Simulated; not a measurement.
Nudged elastic band run: AlW8C8Cl3

The input (input.yaml):

```yaml
crystal:
  lattice:
    - [5.7986, 0.0, 0.0]
    - [-2.8993, 5.021735, 0.0]
    - [0.0, 0.0, 15.2471]
  atoms:
    - { symbol: W, position: [0.0, 0.0, 0.0655862] }
    - { symbol: C, position: [0.33239205, 0.16558117, 0.15276987] }
    - { symbol: W, position: [-0.00414085, -0.00310451, 0.25067173] }
    - { symbol: C, position: [0.33202915, 0.17036674, 0.33289487] }
    - { symbol: W, position: [0.0, 0.5, 0.0655862] }
    - { symbol: C, position: [0.33451226, 0.66756404, 0.15365206] }
    - { symbol: W, position: [0.00126787, 0.5008429, 0.25302459] }
    - { symbol: C, position: [0.35352469, 0.67334766, 0.33679851] }
    - { symbol: W, position: [0.5, 0.0, 0.0655862] }
    - { symbol: C, position: [0.83265108, 0.16818484, 0.15163699] }
    - { symbol: W, position: [0.50165731, 0.00199394, 0.25131226] }
    - { symbol: C, position: [0.8332243, 0.16403231, 0.32558618] }
    - { symbol: W, position: [0.5, 0.5, 0.0655862] }
    - { symbol: C, position: [0.83334703, 0.66431113, 0.15215839] }
    - { symbol: W, position: [0.50269938, 0.50033343, 0.25031218] }
    - { symbol: C, position: [0.82470278, 0.66622097, 0.33166908] }
    - { symbol: Al, position: [0.02609623, 0.65797316, 0.43087109] }
    - { symbol: Cl, position: [-0.14664346, 0.48273585, 0.55291358] }
    - { symbol: Cl, position: [0.44206688, 0.70556482, 0.45448411] }
    - { symbol: Cl, position: [0.26800776, 1.12491382, 0.44817577] }
basis:
  ecutwfc: 420.0
kpoints:
  mp_grid: { grid: [4, 4, 1] }
hamiltonian:
  xc: pbe
  dispersion: d3bj
  pseudopotentials: { kind: paw, paw: { folder: soft_1 } }
scf:
  occupations: { method: fermi_dirac, width: 0.15 }
  lower_state_search: "off"
neb:
  images: 5
  f_tol: 0.03
  initial_path: idpp
  max_iterations: 80
  spring: 1.0
  constraints: [{ sites: [0, 4, 8, 12] }]
  final_atoms:
    - { symbol: W, position: [0.0, 0.0, 0.06558624] }
    - { symbol: C, position: [0.33466591, 0.1693659, 0.15285542] }
    - { symbol: W, position: [0.00033778, -0.00091229, 0.25088928] }
    - { symbol: C, position: [0.33945024, 0.17901587, 0.33451741] }
    - { symbol: W, position: [0.0, 0.49999999, 0.06558624] }
    - { symbol: C, position: [0.3318939, 0.66731077, 0.15205125] }
    - { symbol: W, position: [-0.00153889, 0.49705117, 0.2531256] }
    - { symbol: C, position: [0.33435379, 0.66685601, 0.33064775] }
    - { symbol: W, position: [0.5, 0.0, 0.06558624] }
    - { symbol: C, position: [0.83253523, 0.16511638, 0.1536954] }
    - { symbol: W, position: [0.49864037, -0.00093814, 0.25087229] }
    - { symbol: C, position: [0.82025139, 0.14061671, 0.33600432] }
    - { symbol: W, position: [0.5, 0.49999999, 0.06558624] }
    - { symbol: C, position: [0.83539695, 0.66731217, 0.15204779] }
    - { symbol: W, position: [0.50322327, 0.50652008, 0.24981692] }
    - { symbol: C, position: [0.83224486, 0.66677388, 0.33067999] }
    - { symbol: Al, position: [0.1409485, 0.78215921, 0.41216297] }
    - { symbol: Cl, position: [-0.20589801, 1.08853602, 0.44788038] }
    - { symbol: Cl, position: [0.08218475, 0.66282978, 0.54595204] }
    - { symbol: Cl, position: [0.37222913, 1.24466348, 0.44919863] }
  order_check: true
```

Launched with:

```bash
$ dft run input.yaml --threads 4 --pin off --max-ram 10240MiB --backend cpu --events-out ev --progress --plain --runs-dir out
```

Output, in part (warnings, iteration lines):

```
NEB end point (image 0): max|allowed force component| = 6.591e-3 eV/Å (the criterion of neb.relax_end_points is 1.000e-2)
NEB end point (image 6): max|allowed force component| = 1.240e-2 eV/Å (the criterion of neb.relax_end_points is 1.000e-2)
NEB iter   1: max|band force component| = 2.030e0 eV/Å  barrier→ = 1.6643 eV  barrier← = 2.0141 eV  Δτ_max = 0.2000 Å  (77 SCF iters)
NEB iter   2: max|band force component| = 1.556e0 eV/Å  barrier→ = 1.0116 eV  barrier← = 1.3614 eV  Δτ_max = 0.2000 Å  (44 SCF iters)
NEB iter   3: max|band force component| = 2.009e0 eV/Å  barrier→ = 0.8875 eV  barrier← = 1.2373 eV  Δτ_max = 0.1011 Å  (42 SCF iters)
NEB iter   4: max|band force component| = 7.480e-1 eV/Å  barrier→ = 0.6875 eV  barrier← = 1.0372 eV  Δτ_max = 0.2000 Å  (39 SCF iters)
NEB iter   5: max|band force component| = 3.763e-1 eV/Å  barrier→ = 0.6218 eV  barrier← = 0.9715 eV  CI = image 2  Δτ_max = 0.1993 Å  (39 SCF iters)
NEB iter   6: max|band force component| = 1.207e0 eV/Å  barrier→ = 0.5640 eV  barrier← = 0.9138 eV  CI = image 2  Δτ_max = 0.1003 Å  (37 SCF iters)
NEB iter   7: max|band force component| = 6.477e-1 eV/Å  barrier→ = 0.5067 eV  barrier← = 0.8564 eV  CI = image 2  Δτ_max = 0.2000 Å  (36 SCF iters)
NEB iter   8: max|band force component| = 6.243e-1 eV/Å  barrier→ = 0.4345 eV  barrier← = 0.7842 eV  CI = image 4  Δτ_max = 0.2000 Å  (38 SCF iters)
[... lines left out ...]
```

The forces met the threshold. The band force fell under the threshold earlier too, but the program's further tests of the path sent the band on. The profile has 2 maxima (images 1, 5) with wells between them (image 3): this band takes more than one step, which may be the mechanism or a detour left from its start path. By the program's own check the climbing image is a first-order saddle point (lowest curvatures found: -2.49 and 0.24 eV/Å²). Limits of this set-up: coarse k mesh, thin slab, slab without dipole correction, a typed lattice constant that wasn't relaxed here.

Final band (atoms are numbered from 1 in the order of the input):

```csv
image,path coordinate (Å),energy (eV),C8–Cl19 (Å),Al17–Cl18 (Å),W11–Al17 (Å)
0,0.00,0.000,1.85,2.12,3.68
1,2.47,0.183,2.27,2.11,4.02
2,3.59,-0.083,3.13,2.10,4.21
3,4.72,-0.179,3.73,2.10,4.36
4,5.84,-0.047,3.97,2.13,4.23
5,6.97,0.025,3.99,2.33,3.72
6,8.10,-0.350,3.59,3.33,3.05
```

Time of the run: 25 min on 4 threads of AMD EPYC 9R45 96-Core Processor (Zen 5), with other jobs on the host, peak memory 3.9 GiB.
